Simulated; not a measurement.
**AlGeH₂+ (singlet): the correlation ladder, cc-pVDZ**

How much of the correlation energy of AlGeH₂+ (singlet) does each wave-function method recover here?

Computed with an electronic-structure code, Gaussian basis. Level: cc-pVDZ, core rule «outside noble gas», up to 19 orbitals frozen.

Plan: UHF; CCSD(T) on RHF; CCSD(T) on UHF; BCCD(T) on RHF; CISD; CCSDT(Q) on RHF; CCSDT(Q) on UHF; CCSDTQ on RHF; CCSDTQ on UHF.

11 further runs of the same task are left out: 9 for a known fault of the program, 2 set aside as unsound or not needed.

## Step 1: The system

The geometry is a PBE0/def2-TZVP stationary point (not a proven minimum) of the parent state, kept for this charge and spin. No spin-orbit coupling is included. The filled d shell of Ge may be among the frozen orbitals whatever the setting's name suggests; the logs give the count.

4 atoms, charge 1, spin multiplicity 1.

Atoms are counted from 1 here; the program's logs count them from 0.

Bond lengths: Ge1–Al2 2.514 Å, Al2–H3 1.597 Å, Al2–H4 1.597 Å. Angles: Ge1–Al2–H3 120.6°, Ge1–Al2–H4 120.6°, H3–Al2–H4 118.8°.

In the tables R marks a restricted determinant and U an unrestricted one; energies count from the table's Hartree-Fock row.

## Step 2: UHF

Contents of in.yaml:

```yaml
crystal:
  periodic: [false, false, false]
  atoms:
    - {symbol: Ge, position_ang: [0.000000, 0.000000, 0.733436]}
    - {symbol: Al, position_ang: [0.000000, 0.000000, -1.780769]}
    - {symbol: H, position_ang: [0.000000, -1.374627, -2.593847]}
    - {symbol: H, position_ang: [0.000000, 1.374627, -2.593847]}
basis:
  gaussian: {orbitals: cc-pVDZ}
total_charge: 1
magnetization: {spin_polarized: true, initial_magnetization: 0}
hamiltonian: {xc: hf}
output: {orbitals: {seedname: orbitals}}
```

On the command line:

```
dft run in.yaml --threads 1 --pin off --events-out ev --progress --plain --max-ram 2816MiB --backend cpu
```

The program printed:

```text
Functional definition: HF
  name "HF"
  cite "Fock, Z. Phys. 61, 126 (1930) doi:10.1007/BF01340294"
  parent pbe
  exchange = exact_x
  correlation = 0
595 factors; integrals over basis functions are off by at most 1.0e-3 eV
mean field evaluation 1: about -63077.3891 eV, gradient 8.7e0 eV
mean field evaluation 2: about -63077.3892 eV, gradient 8.7e0 eV
mean field evaluation 4: about -63078.5474 eV, gradient 7.2e-1 eV
mean field evaluation 8: about -63078.5582 eV, gradient 1.2e-3 eV
mean field evaluation 16: about -63078.8000 eV, gradient 1.1e-1 eV
mean field evaluation 32: about -63078.7687 eV, gradient 5.7e-1 eV
mean field evaluation 64: about -63078.6956 eV, gradient 5.5e-2 eV
mean field -63078.80090049 eV, -2318.1031767461 hartree, gradient 2.4e-6 eV, S^2 0.679532; 6 other end points of the search recorded, 0 dependent functions left out
reference -63078.80090049 eV, -2318.1031767461 hartree; 23, 23 occupied and 32, 32 virtual orbitals, 595 factors
Total energy: -63078.80090049 eV, -2318.1031767461 hartree
```

It took 2.6 s on 1 thread of AMD EPYC 7R13, shared host; peak memory 0.35 GiB.

From the report: ⟨S²⟩ of the determinant 0.680 (pure singlet: 0.00). The determinant is far from a pure spin state, so its energy mixes those of several spin states (harmless only where they are near-degenerate, as at dissociation).

The unrestricted solution breaks the spin symmetry, so the restricted determinant is unstable here.

## Step 3: CCSD(T) on RHF

in.yaml, as its differences from that of step 2:

```diff
@@ -10,4 +10,4 @@
 total_charge: 1
-magnetization: {spin_polarized: true, initial_magnetization: 0}
-hamiltonian: {xc: hf}
-output: {orbitals: {seedname: orbitals}}
+magnetization: {spin_polarized: false}
+correlation: {method: ccsd_t, electrons: outside_noble_gas}
+output: {forces: true}
```

Launched as before.

The program printed, shortened:

```text
Functional definition: HF
  name "HF"
  cite "Fock, Z. Phys. 61, 126 (1930) doi:10.1007/BF01340294"
  parent pbe
[...]
595 factors; integrals over basis functions are off by at most 1.0e-3 eV
[...]
mean field -63078.55817419 eV, -2318.0942567189 hartree, gradient 1.8e-6 eV, S^2 0.000000; 1 other end points of the search recorded, 0 dependent functions left out; unrestricted orbitals would lower it
determinant -63078.55817419 eV, -2318.0942567189 hartree, with singles and doubles -63082.52472600 eV, -2318.2400248094 hartree
determinant -63075.41442568 eV, -2317.9787260923 hartree, with singles and doubles -63079.59096927 eV, -2318.1322112381 hartree
19 core orbitals not correlated: weight in the atoms' cores, before any rotation towards them, 1.000 or more for the frozen orbitals, at most 0.000 for the correlated occupied ones
reference -63078.55817419 eV, -2318.0942567189 hartree; 4, 4 occupied and 32, 32 virtual orbitals, 595 factors
second order -2.93349602 eV of doubles, -0.00000000 eV of singles
cycle   1  -3.96663802 eV  change   -8.6e-5 eV  update   1.3e-3
[...]
cycle  10  -3.96707796 eV  change   -1.7e-7 eV  update   8.5e-7
perturbative correction -0.07874305 eV, -0.0028937536 hartree
[...]
Total energy: -63082.60399519 eV, -2318.2429378986 hartree
Atom 0 at     0.000000     0.000000     0.733436 Å, force    -0.000000    -0.000000     1.439921 eV/Å
Atom 1 at     0.000000     0.000000    -1.780769 Å, force     0.000000    -0.000000    -2.240087 eV/Å
Atom 2 at     0.000000    -1.374627    -2.593847 Å, force    -0.000000     0.010777     0.400083 eV/Å
Atom 3 at     0.000000     1.374627    -2.593847 Å, force     0.000000    -0.010777     0.400083 eV/Å
Dipole moment:     0.000000    -0.000000     0.137785 e Å
```

Run time: 2.1 s. Hardware: 1 thread of AMD EPYC 7R13, shared host; peak memory 0.35 GiB.

From the report: correlation -4.0458 eV; T1 0.018; largest double amplitude 0.09.

## Step 4: CCSD(T) on UHF

in.yaml, as its differences from that of step 3:

```diff
@@ -10,3 +10,3 @@
 total_charge: 1
-magnetization: {spin_polarized: false}
+magnetization: {spin_polarized: true, initial_magnetization: 0}
 correlation: {method: ccsd_t, electrons: outside_noble_gas}
```

Launched as before.

The program printed, shortened:

```text
Functional definition: HF
  name "HF"
  cite "Fock, Z. Phys. 61, 126 (1930) doi:10.1007/BF01340294"
  parent pbe
[...]
595 factors; integrals over basis functions are off by at most 1.0e-3 eV
[...]
mean field -63078.80090049 eV, -2318.1031767461 hartree, gradient 2.1e-6 eV, S^2 0.679532; 18 other end points of the search recorded, 0 dependent functions left out
determinant -63078.80090049 eV, -2318.1031767461 hartree, with singles and doubles -63082.45267257 eV, -2318.2373768949 hartree
determinant -63078.32874418 eV, -2318.0858253219 hartree, with singles and doubles -63081.90312552 eV, -2318.2171814131 hartree
determinant -63078.02532504 eV, -2318.0746748740 hartree, with singles and doubles -63081.57238839 eV, -2318.2050270479 hartree
determinant -63076.24931069 eV, -2318.0094075503 hartree, with singles and doubles -63080.05136865 eV, -2318.1491306034 hartree
[...]
19 core orbitals not correlated: weight in the atoms' cores, before any rotation towards them, 1.000 or more for the frozen orbitals, at most 0.000 for the correlated occupied ones
reference -63078.80090049 eV, -2318.1031767461 hartree; 4, 4 occupied and 32, 32 virtual orbitals, 595 factors
second order -2.63638493 eV of doubles, -0.00000000 eV of singles
cycle   1  -3.70893158 eV  change   -7.8e-7 eV  update   2.4e-6
[...]
cycle   7  -3.70893648 eV  change   -2.3e-7 eV  update   7.5e-8
perturbative correction -0.08093827 eV, -0.0029744267 hartree
[...]
Total energy: -63082.59077524 eV, -2318.2424520743 hartree
Atom 0 at     0.000000     0.000000     0.733436 Å, force    -0.000000     0.000000     1.460139 eV/Å
Atom 1 at     0.000000     0.000000    -1.780769 Å, force     0.000000    -0.000000    -2.253889 eV/Å
Atom 2 at     0.000000    -1.374627    -2.593847 Å, force    -0.000000     0.010885     0.396875 eV/Å
Atom 3 at     0.000000     1.374627    -2.593847 Å, force    -0.000000    -0.010885     0.396875 eV/Å
Dipole moment:     0.000000    -0.000000     0.137118 e Å
```

It took 18 s on 1 thread of AMD EPYC 7R13, shared host; peak memory 0.35 GiB.

From the report: ⟨S²⟩ of the determinant 0.680 (pure singlet: 0.00); correlation -3.7899 eV; T1 0.113; largest double amplitude 0.09. The determinant is far from a pure spin state, so its energy mixes those of several spin states (harmless only where they are near-degenerate, as at dissociation).

## Step 5: BCCD(T) on RHF

in.yaml, as its differences from that of step 4:

```diff
@@ -10,4 +10,3 @@
 total_charge: 1
-magnetization: {spin_polarized: true, initial_magnetization: 0}
-correlation: {method: ccsd_t, electrons: outside_noble_gas}
-output: {forces: true}
+magnetization: {spin_polarized: false}
+correlation: {method: bccd_t, electrons: outside_noble_gas}
```

Launched as before.

The program printed, shortened:

```text
Functional definition: HF
  name "HF"
  cite "Fock, Z. Phys. 61, 126 (1930) doi:10.1007/BF01340294"
  parent pbe
[...]
595 factors; integrals over basis functions are off by at most 1.0e-3 eV
[...]
mean field -63078.55817419 eV, -2318.0942567189 hartree, gradient 1.8e-6 eV, S^2 0.000000; 1 other end points of the search recorded, 0 dependent functions left out; unrestricted orbitals would lower it
determinant -63078.55817419 eV, -2318.0942567189 hartree, with singles and doubles -63082.52472600 eV, -2318.2400248094 hartree
determinant -63075.41442568 eV, -2317.9787260923 hartree, with singles and doubles -63079.59096927 eV, -2318.1322112381 hartree
19 core orbitals not correlated: weight in the atoms' cores, before any rotation towards them, 1.000 or more for the frozen orbitals, at most 0.000 for the correlated occupied ones
reference -63078.55817419 eV, -2318.0942567189 hartree; 4, 4 occupied and 32, 32 virtual orbitals, 595 factors
second order -2.93349602 eV of doubles, -0.00000000 eV of singles
cycle   1  -3.96511723 eV  change    1.4e-3 eV  update   3.8e-3
[...]
cycle  10  -3.96411234 eV  change    3.2e-6 eV  update   2.3e-6
perturbative correction -0.08227877 eV, -0.0030236891 hartree
Total energy: -63082.60456530 eV, -2318.2429588495 hartree
```

It took 1.3 s on 1 thread of AMD EPYC 7R13, shared host; peak memory 0.35 GiB.

From the report: correlation -4.0464 eV; largest double amplitude 0.09.

## Step 6: CISD

in.yaml, as its differences from that of step 5:

```diff
@@ -10,3 +10,2 @@
 total_charge: 1
-magnetization: {spin_polarized: false}
-correlation: {method: bccd_t, electrons: outside_noble_gas}
+correlation: {active_space: {ras: {orbitals: [4, 0, 32], electrons: 8, max_holes: 2, max_particles: 2}, fixed_orbitals: true}}
```

The command is unchanged.

The program printed:

```text
Functional definition: HF
  name "HF"
  cite "Fock, Z. Phys. 61, 126 (1930) doi:10.1007/BF01340294"
  parent pbe
  exchange = exact_x
  correlation = 0
595 factors; integrals over basis functions are off by at most 1.0e-3 eV
mean field evaluation 1: about -63077.3891 eV, gradient 1.2e1 eV
mean field evaluation 2: about -63077.3892 eV, gradient 1.2e1 eV
mean field evaluation 4: about -63078.5474 eV, gradient 1.0e0 eV
mean field evaluation 8: about -63078.5582 eV, gradient 7.5e-4 eV
mean field -63078.55817419 eV, -2318.0942567189 hartree, gradient 1.8e-6 eV, S^2 0.000000; 0 other end points of the search recorded, 0 dependent functions left out
reference -63078.55817419 eV, -2318.0942567189 hartree; 23, 23 occupied and 32, 32 virtual orbitals, 595 factors
state -63082.23622382 eV, -2318.2294225499 hartree
Total energy: -63082.23622382 eV, -2318.2294225499 hartree
```

Wall time 0.97 s (1 thread of AMD EPYC 7R13, shared host); peak memory 0.35 GiB.

From the report: 6,489 determinants.

(Continued in part 2 of 2.)
